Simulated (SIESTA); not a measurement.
SiGe:

```
Ge Si
1.0
     3.90445    0.00000    0.00000
    -1.95223    3.38135    0.00000
     0.00000    0.00000    6.45078
Ge Si
2 2
Direct
  0.33333 0.66667 0.00039
  0.66667 0.33333 0.50039
  0.33333 0.66667 0.37461
  0.66667 0.33333 0.87461
```

The cell comes from a database or a generator and needn't be the stable form of this composition.

| Item | Value |
| --- | --- |
| Program | SIESTA 5.4.2 |
| Task | single point |
| Functional | PBE |
| Potentials or basis | PseudoDojo 0.4 standard (PBE files) |
| Basis | DZP (energy shift 0.003 Ry; two zetas on semicore shells) |
| Grid cutoff | 800 Ry |
| Energy shift | 0.003 Ry |
| k mesh | 8 × 8 × 4 |
| Occupations | fermi-dirac, width 0.05 eV |
| Spin | no spin polarisation |

On this cell: pressure 3.4 GPa; largest force 0.026 eV/Å; band gap on the k mesh 0.50 eV, direct.

The same run follows on a disturbed copy (atoms moved at random, drawn with an rms of 0.05 Å):

```
CELL_PARAMETERS angstrom
3.90445 0.00000 0.00000
-1.95223 3.38135 0.00000
0.00000 0.00000 6.45078
ATOMIC_POSITIONS crystal
Ge 0.31957 0.65814 0.99463
Ge 0.65696 0.32874 0.50129
Si 0.34568 0.67279 0.37556
Si 0.68622 0.33975 0.86965
```

Task: What does the disturbed cell give?

Result: The energy moves by +34.6 meV/atom; pressure 3.7 GPa; largest force 1.715 eV/Å; band gap on the k mesh 0.32 eV, indirect (least direct gap 0.33 eV).

Forces in eV/Å, atoms in the order of the input:
```
Ge   1.447  0.762  0.516
Ge   0.798  0.438 -0.250
Si  -0.799 -0.445 -0.436
Si  -1.446 -0.754  0.170
```

Stress tensor (GPa, compression positive):
```
4.26 0.74 2.21
0.74 3.59 1.17
2.21 1.17 3.30
```

Caveats: the basis of atomic orbitals isn't converged, which shifts pressures, moduli and gaps.

A k mesh can miss the band edges.

Two timed runs behind this (PBE single point; inputs of 4 atoms) took 2 min of wall time each, on one thread of Arm Neoverse V1. Launch command: `siesta < SiGe.fdf > SiGe.out 2>&1`. The hosts were shared, so the times are rough.
